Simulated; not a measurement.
# AlF2 on Cu (100)

This session takes Cu and sets out to cut and relax a (100) slab, then compare the adsorption sites of AlF2.

Program: an electronic-structure code. Level of theory: DFT PBE+D3(BJ), scalar-relativistic, plane waves, PAW. These are calculated values, not measurements.

4 further runs of the same task are left out: 3 that didn't finish, 1 set aside as unsound or not needed.

**1. Starting point**

The structure is cubic, space group Fm-3m (No. 225). Conventional cell: a = 3.563 Å, b = 3.563 Å, c = 3.563 Å, α = 90.00°, β = 90.00°, γ = 90.00°. Cu (site symmetry m-3m) has 12 Cu at 2.52 Å as nearest neighbours.

Structure file:

```
CELL_PARAMETERS angstrom
0.00000 1.78169 1.78169
1.78169 0.00000 1.78169
1.78169 1.78169 0.00000
ATOMIC_POSITIONS crystal
Cu 0.00000 0.00000 0.00000
```

This cell was relaxed beforehand with the same method: volume 11.31 Å³/atom, gap on the mesh none (metal).

**2. The slab**

Miller indices refer to the conventional cell of the relaxed bulk, Fm-3m (No. 225): a = 3.563 Å, b = 3.563 Å, c = 3.563 Å, α = 90.00°, β = 90.00°, γ = 90.00°.

A (100) slab, 5.3 Å thick as cut, with 17 Å of vacuum, in a 2×2 surface cell; its outer planes are Cu (top) and Cu (bottom).

The slab as cut. Layers, bottom to top:

| plane | atoms per cell | height over the lowest (Å) |
| --- | --- | --- |
| 1 | Cu4 | 0.00 |
| 2 | Cu4 | 1.78 |
| 3 | Cu4 | 3.56 |
| 4 | Cu4 | 5.35 |

**3. Relaxing the clean slab**

Contents of input.yaml:

```yaml
crystal:
  lattice:
    - [5.0393684365, 0.0, 0.0]
    - [0.0, 5.0393684365, 0.0]
    - [0.0, 0.0, 22.3450573916]
  atoms:
    - { symbol: Cu, position: [0.25, 0.25, 0.3803973224] }
    - { symbol: Cu, position: [0.25, 0.75, 0.3803973224] }
    - { symbol: Cu, position: [0.75, 0.25, 0.3803973224] }
    - { symbol: Cu, position: [0.75, 0.75, 0.3803973224] }
    - { symbol: Cu, position: [0.5, 0.5, 0.4601324408] }
    - { symbol: Cu, position: [0.5, 0.0, 0.4601324408] }
    - { symbol: Cu, position: [0.0, 0.5, 0.4601324408] }
    - { symbol: Cu, position: [0.0, 0.0, 0.4601324408] }
    - { symbol: Cu, position: [0.75, 0.75, 0.5398675592] }
    - { symbol: Cu, position: [0.75, 0.25, 0.5398675592] }
    - { symbol: Cu, position: [0.25, 0.75, 0.5398675592] }
    - { symbol: Cu, position: [0.25, 0.25, 0.5398675592] }
    - { symbol: Cu, position: [0.0, 0.0, 0.6196026776] }
    - { symbol: Cu, position: [0.0, 0.5, 0.6196026776] }
    - { symbol: Cu, position: [0.5, 0.0, 0.6196026776] }
    - { symbol: Cu, position: [0.5, 0.5, 0.6196026776] }
basis:
  ecutwfc: 420
kpoints:
  mp_grid: { grid: [6, 6, 1] }
hamiltonian:
  xc: pbe
  dispersion: d3bj
scf:
  occupations: { method: gaussian, width: 0.1 }
output:
  forces: true
  eigenvalues: true
relax:
  adjacent_minimum: "off"
  f_tol: 0.03
  max_steps: 70
  constraints: [{ sites: [0, 1, 2, 3, 4, 5, 6, 7] }]
efield:
  axis: 3
  dipole_correction: true
  ramp_width: 0.04
```

Launch:

```bash
> dft run input.yaml --threads 4 --pin off --max-ram 10240MiB --backend cpu --events-out ev --progress --plain --runs-dir out
```

Standard output:

```text
Warning: RAYON_NUM_THREADS=4 ignored (pool sized by the plan → 4); use --threads N
Engine: dft, x86_64-unknown-linux-gnu
Pseudopotentials: kind: paw
Pseudopotential: Cu, paw, valence charge 19, recommended cutoff 420 eV (normal), Cu.paw
Functional definition: PBE
  parameter kappa = 0.804
  parameter beta = 0.06672455060314922
  exchange = pbe_x(kappa = kappa, mu = beta*pi^2/3)
  correlation = pbe_c(beta = beta)
Crystal: 16 atoms, lattice volume = 567.458 Å³
Basis set: ecut = 420 eV, 11063 PW (Γ), exchange–correlation on 72×72×300 points (8 copies of the dense FFT grid, shifted against one another)
Bands: 183, of which v1, the nominal top of the filled ones, is band 152 counted from 1 (151 counted from 0)
Symmetry: 32 space group operations
k-points: 10 of 36
Non-local potential: Cu, projectors of the file, l = 0: 3, l = 1: 2, l = 2: 3, l = 3: 1
PAW form: soft (Blöchl's): semilocal exchange-correlation on the pseudo side does not see the compensation charge
PAW one-centre angular grid: Cu, 590 points (default); XC on 64 Gauss nodes
Initial density: superposition of atomic densities (neutral atoms: chi_scale 0, normalization atom), corrected by the library's trained network
Initial wavefunctions: pseudopotential atomic-orbital guess
Functional: x = pbe(κ = 0.804, μ = 0.2195149727645171), c = pbe(β = 0.06672455060314922)
SCF iter   1: F=—  HF=-106004.606611 eV  |F-HF|=—  |Δ(HF+E_count)|=         —  Δρ=2.08e-3  dr2=9.61e-2  ethr=1.77e-3  p=0.000 e·Å  D=1.71e-13 V/Å  ΔV_dip=-0.00 eV  dr2_dipole=1.59e-8  V_vac-E_F(+/−)=4.49/4.49 eV  ⟨swp⟩=7.2  Hψ=7522  notcnv=0  defer=84
efield: sawtooth ramp at fractional position 0.9800 (placed from the atoms, in the widest stretch of the axis that holds none; the zero of the levels goes with the place), width 0.0400; the density the first Hamiltonian is built on has a dipole p = 0.000 e·Å; the dipole correction subtracts the counter field D = 1.71e-13 V/Å, which shifts the + side's vacuum level by -0.00 eV against the − side's; the planar-averaged density in the ramp window peaks in size at 4.7e-5 e/Å³
preconditioner: auto → LDOS  [metal: Δε(μ)=0.055 eV  Ē_g=8.099 eV  σ=0.100 eV  W_gap=0.30  n_scr=128 (ndim 8)  ℏωp=20.7 eV  f_vac=0.625  D(μ)=5.42/eV (n_scr^D=20)  β→1.0]
SCF iter   2: F=—  HF=-106004.627984 eV  |F-HF|=—  |Δ(HF+E_count)|=   2.14e-2  Δρ=2.45e-3  dr2=3.41e-2  ethr=3.16e-5  p=-0.000 e·Å  D=-1.01e-4 V/Å  ΔV_dip=0.00 eV  dr2_dipole=7.73e-6  V_vac-E_F(+/−)=4.63/4.63 eV  ⟨swp⟩=2.9  Hψ=4009  notcnv=0  defer=177
SCF iter   3: F=—  HF=-106004.622793 eV  |F-HF|=—  |Δ(HF+E_count)|=   5.19e-3  Δρ=1.47e-3  dr2=6.95e-3  ethr=1.12e-5  p=0.000 e·Å  D=2.06e-6 V/Å  ΔV_dip=-0.00 eV  dr2_dipole=5.42e-7  V_vac-E_F(+/−)=4.63/4.63 eV  ⟨swp⟩=2.0  Hψ=2467  notcnv=0  defer=177
SCF iter   4: F=—  HF=-106004.621342 eV  |F-HF|=—  |Δ(HF+E_count)|=   1.45e-3  Δρ=6.02e-4  dr2=1.81e-3  ethr=2.29e-6  p=0.000 e·Å  D=6.78e-5 V/Å  ΔV_dip=-0.00 eV  dr2_dipole=2.76e-7  V_vac-E_F(+/−)=4.60/4.61 eV  ⟨swp⟩=2.5  Hψ=2921  notcnv=0  defer=177
SCF iter   5: F=—  HF=-106004.621217 eV  |F-HF|=—  |Δ(HF+E_count)|=   1.25e-4  Δρ=1.93e-4  dr2=2.34e-4  ethr=5.96e-7  p=-0.000 e·Å  D=-2.06e-5 V/Å  ΔV_dip=0.00 eV  dr2_dipole=1.86e-7  V_vac-E_F(+/−)=4.62/4.62 eV  ⟨swp⟩=2.0  Hψ=2419  notcnv=0  defer=177
SCF iter   6: F=—  HF=-106004.621224 eV  |F-HF|=—  |Δ(HF+E_count)|=   6.83e-6  Δρ=1.02e-4  dr2=3.76e-5  ethr=7.71e-8  p=0.000 e·Å  D=4.32e-5 V/Å  ΔV_dip=-0.00 eV  dr2_dipole=9.18e-9  V_vac-E_F(+/−)=4.62/4.62 eV  ⟨swp⟩=2.0  Hψ=2459  notcnv=0  defer=177
SCF iter   7: F=-106004.621222 eV  HF=-106004.621220 eV  |F-HF|=2.78e-6  |Δ(HF+E_count)|=   4.48e-6  Δρ=1.82e-5  dr2=1.38e-6  ethr=7.40e-9  p=0.000 e·Å  D=4.98e-6 V/Å  ΔV_dip=-0.00 eV  dr2_dipole=8.09e-12  V_vac-E_F(+/−)=4.62/4.63 eV  ⟨swp⟩=16.9  Hψ=9317  notcnv=0
the search or the solves at the SCF's close seem to have found levels that the self-consistency loop had missed (the run counts 2). By its estimate they hold under 1e-12 electrons; where the run keeps them, the occupations were computed again with them
SCF 1 converged in 7 iterations: F = -106004.621222 eV  dr2 = 1.38e-6
relax step   1: F+E_penalty+E_count = -106004.62122230 eV  Δ(F+E_penalty+E_count) = +0.000e0 eV  max|allowed force component| = 1.577e-1 eV/Å  Δτ_max = 0.0000 Å  (7 SCF iters, dr2 threshold 2.25e-5 eV, accepted)
[... 12 lines left out ...]
relax step   2: F+E_penalty+E_count = -106004.62624536 eV  Δ(F+E_penalty+E_count) = -5.023e-3 eV  max|allowed force component| = 9.761e-2 eV/Å  Δτ_max = 0.0113 Å  (6 SCF iters, dr2 threshold 1.55e-6 eV, accepted)
[... 11 lines left out ...]
relax step   3: F+E_penalty+E_count = -106004.62926575 eV  Δ(F+E_penalty+E_count) = -3.020e-3 eV  max|allowed force component| = 2.444e-3 eV/Å  Δτ_max = 0.0173 Å  (8 SCF iters, accepted)
SCF converged after 8 iterations
Free energy (F): -106004.629266 eV
Harris-Foulkes:  -106004.629266 eV  (|F-HF|=5.81e-8)
Internal energy: -106004.603872 eV  (E = F + TS)
E sigma→0 (E₀):  -106004.616569 eV
Entropy (-TS):   -0.025394 eV (-1.587 meV/atom)
Fermi energy:    2.538618 eV
Dipole field:    D = 0.000078 V/Å  (p = 0.000244 e·Å, saw-weighted, corrected)
Work function:   Φ+ = 4.6198 eV   Φ− = 4.6215 eV
Levels:          The Fermi level and band energies are counted from a zero that moves with the ramp; work functions are not
--- Per-component energies (eV) ---
  E_band       = -10019.680563
  E_kinetic    = 4799.564522
  E_local      = -642486.924196  (includes V_loc(G=0)·N_el)
  E_nonlocal   = 6261.548540
  E_hartree    = 315257.140623
  E_xc         = -1424.824019
  E_vxc        = -1837.857010  (∫ρ·V_xc dr)
  E_paw        = -26628.159632  (= ΣΔE_a)
  E_vpaw       = -7270.360882  (= ΣTr[D̂ρ^β])
  E_aug_tail   = 0.004110  (compensation charges beyond the density's cutoff)
  E_efield     = 0.000000  (sawtooth field / dipole correction)
  E_vefield    = -0.000298  (∫n·V_field dr)
  E_ewald      = 238223.744971
  E_disp       = -6.698791  (pairwise vdW)
  E_smearing   = -0.025394  (= −TS)
  E_closure    = 0.000000  (closes the sum)
  Σ components = -106004.629266   (vs F -106004.629266, Δ=0.00e0)
--- Forces (eV/Å), atoms counted from 1 ---
  atom   1  Cu    -0.00000000     0.00000000     0.02835911
  atom   2  Cu    -0.00000000    -0.00000000     0.02835911
  atom   3  Cu     0.00000000     0.00000000     0.02835911
  atom   4  Cu     0.00000000     0.00000000     0.02835911
  atom   5  Cu     0.00000000    -0.00000000    -0.03061618
  atom   6  Cu     0.00000000    -0.00000000    -0.03061618
  atom   7  Cu     0.00000000     0.00000000    -0.03061618
  atom   8  Cu    -0.00000000    -0.00000000    -0.03061618
  atom   9  Cu    -0.00000000    -0.00000000     0.00244406
  atom  10  Cu    -0.00000000    -0.00000000     0.00244406
  atom  11  Cu    -0.00000000    -0.00000000     0.00244406
  atom  12  Cu    -0.00000000    -0.00000000     0.00244406
  atom  13  Cu     0.00000000    -0.00000000    -0.00022236
  atom  14  Cu     0.00000000    -0.00000000    -0.00022236
  atom  15  Cu     0.00000000     0.00000000    -0.00022236
  atom  16  Cu     0.00000000     0.00000000    -0.00022236
  max |Σ_I F_I| component: 1.41e-4 eV/Å
--- Band table (eV; the first three rows and the last of 10) ---
  k-point 0: bands = ["-110.0973", "-110.0882", "-110.0882", "-110.0866", "-110.0843", "-110.0843", "-110.0826", "-110.0788", "-109.6211", "-109.6166", "-109.6155", "-109.6155", "-109.6110", "-109.6110", "-109.6098", "-109.6054", "-67.5090", "-67.5090", "-67.5066", "-67.5066", "-67.5061", "-67.5061", "-67.4932", "-67.4736", "-67.4736", "-67.4534", "-67.4493", "-67.4492", "-67.4492", "-67.4465", "-67.4465", "-67.4400", "-67.4400", "-67.4372", "-67.4253", "-67.4253", "-67.4216", "-67.4216", "-67.4180", "-67.4180", "-67.0513", "-67.0513", "-67.0469", "-67.0469", "-67.0457", "-67.0457", "-67.0414", "-67.0414", "-66.9855", "-66.9855", "-66.9811", "-66.9811", "-66.9806", "-66.9806", "-66.9762", "-66.9762", "-66.9657", "-66.9612", "-66.9603", "-66.9603", "-66.9559", "-66.9559", "-66.9558", "-66.9513", "-6.4728", "-4.7875", "-2.7779", "-2.5131", "-2.5131", "-2.5068", "-2.5068", "-2.3525", "-2.2160", "-2.2101", "-1.8256", "-1.7952", "-1.7952", "-1.7850", "-1.7850", "-1.7775", "-1.7775", "-1.4174", "-1.4096", "-1.3213", "-1.0835", "-1.0835", "-0.7407", "-0.7407", "-0.7399", "-0.7381", "-0.7381", "-0.5394", "-0.4958", "-0.4958", "-0.4951", "-0.4951", "-0.3573", "-0.3573", "-0.3549", "-0.3549", "-0.3187", "-0.3187", "-0.2458", "-0.2458", "-0.2425", "-0.2425", "-0.0431", "-0.0431", "0.1231", "0.1512", "0.1512", "0.1561", "0.1561", "0.1863", "0.2158", "0.2158", "0.4017", "0.4594", "0.6181", "0.6189", "0.7042", "0.7129", "0.7129", "0.7142", "0.7142", "0.7912", "0.7912", "0.7932", "0.7932", "0.8391", "0.8391", "0.8645", "0.8645", "0.9682", "0.9689", "1.0272", "1.0272", "1.0275", "1.0275", "1.1001", "1.1003", "1.1038", "1.1246", "1.1246", "1.1275", "1.5185", "1.5228", "2.0414", "2.2468", "2.2468", "2.2473", "2.2473", "2.5437", "2.5437", "2.5474", "2.5474", "3.6156", "5.0951", "5.0951", "6.0381", "6.0381", "6.0411", "6.0411", "6.9694", "6.9804", "7.3612", "7.3612", "8.0457", "8.6890", "8.6890", "8.6959", "8.6959", "8.8416", "10.2695", "10.2695", "10.2974", "10.2984", "10.5439", "11.1136", "11.1136", "11.1161", "11.1161", "11.2269"]
[... 3 lines left out ...]
--- Relaxed structure (3 steps of the walk, 3 accepted, 0 SCFs on fresh bases) ---
  F+E_penalty+E_count = -106004.62926575 eV   max|allowed force component| = 2.444e-3 eV/Å
  atoms:
    - { symbol: Cu, position: [0.25, 0.25, 0.3803973224] }
    - { symbol: Cu, position: [0.25, 0.75, 0.3803973224] }
    - { symbol: Cu, position: [0.75, 0.25, 0.3803973224] }
    - { symbol: Cu, position: [0.75, 0.75, 0.3803973224] }
    - { symbol: Cu, position: [0.5, 0.5, 0.4601324408] }
    - { symbol: Cu, position: [0.5, 0.0, 0.4601324408] }
    - { symbol: Cu, position: [0.0, 0.5, 0.4601324408] }
    - { symbol: Cu, position: [0.0, 0.0, 0.4601324408] }
    - { symbol: Cu, position: [0.75, 0.75, 0.5411446591256849] }
    - { symbol: Cu, position: [0.75, 0.25, 0.5411446591256849] }
    - { symbol: Cu, position: [0.25, 0.75, 0.5411446591256849] }
    - { symbol: Cu, position: [0.25, 0.25, 0.5411446591256849] }
    - { symbol: Cu, position: [-2.9857566240930436e-37, -3.7321957801163045e-38, 0.6205866970434947] }
    - { symbol: Cu, position: [-2.9857566240930436e-37, 0.5, 0.6205866970434947] }
    - { symbol: Cu, position: [0.5, 0.0, 0.6205866970434947] }
    - { symbol: Cu, position: [0.5, 0.5, 0.6205866970434947] }
```

Run time: 3.4 min. Hardware: 4 threads of Intel Xeon at 2.50GHz (Skylake/Cascade Lake), shared host; peak memory 2.4 GiB.

The steps of the relaxation:

```
step  E - E(step 1) (eV/cell)  largest force component (eV/Å)
   1                   0.0000                          0.1577
   2                  -0.0050                          0.0976
   3                  -0.0080                          0.0024
```

Step 1 is the start.

The cell repeats along c, and a dipole correction in the vacuum removes the field between the copies.

Atoms 1, 2, 3, 4, 5, 6, 7, 8, counted from 1, stay fixed.

This gives work function 4.62 eV.

Plane-averaged electrostatic potential energy of an electron across the slab, counted from the Fermi level:

(z (Å), V (eV)): (2.68, 4.62), (2.98, 4.62), (3.28, 4.62), (3.58, 4.62), (4.17, 4.62), (4.47, 4.62), (4.77, 4.62), (5.06, 4.62), (5.36, 4.61), (5.66, 4.59), (6.26, 4.50), (6.55, 4.36), (6.85, 4.07), (7.15, 3.44), (7.45, 2.09), (7.75, -1.67), (8.34, -14.20), (8.64, -14.37), (8.94, -9.77), (9.24, -3.46), (9.53, -3.39), (9.83, -9.78), (10.43, -14.60), (10.73, -9.84), (11.02, -3.35), (11.32, -2.93), (11.62, -9.18), (11.92, -14.34), (12.51, -10.42), (12.81, -3.88), (13.11, -3.19), (13.41, -9.30), (13.70, -14.19), (14.00, -14.38), (14.60, -2.14), (14.90, 1.94), (15.19, 3.37), (15.49, 4.03), (15.79, 4.35), (16.09, 4.49), (16.68, 4.59), (16.98, 4.61), (17.28, 4.61), (17.58, 4.62), (17.88, 4.62), (18.17, 4.62), (18.77, 4.62), (19.07, 4.62), (19.37, 4.62), (19.66, 4.62)

[end of part 1 of 3]
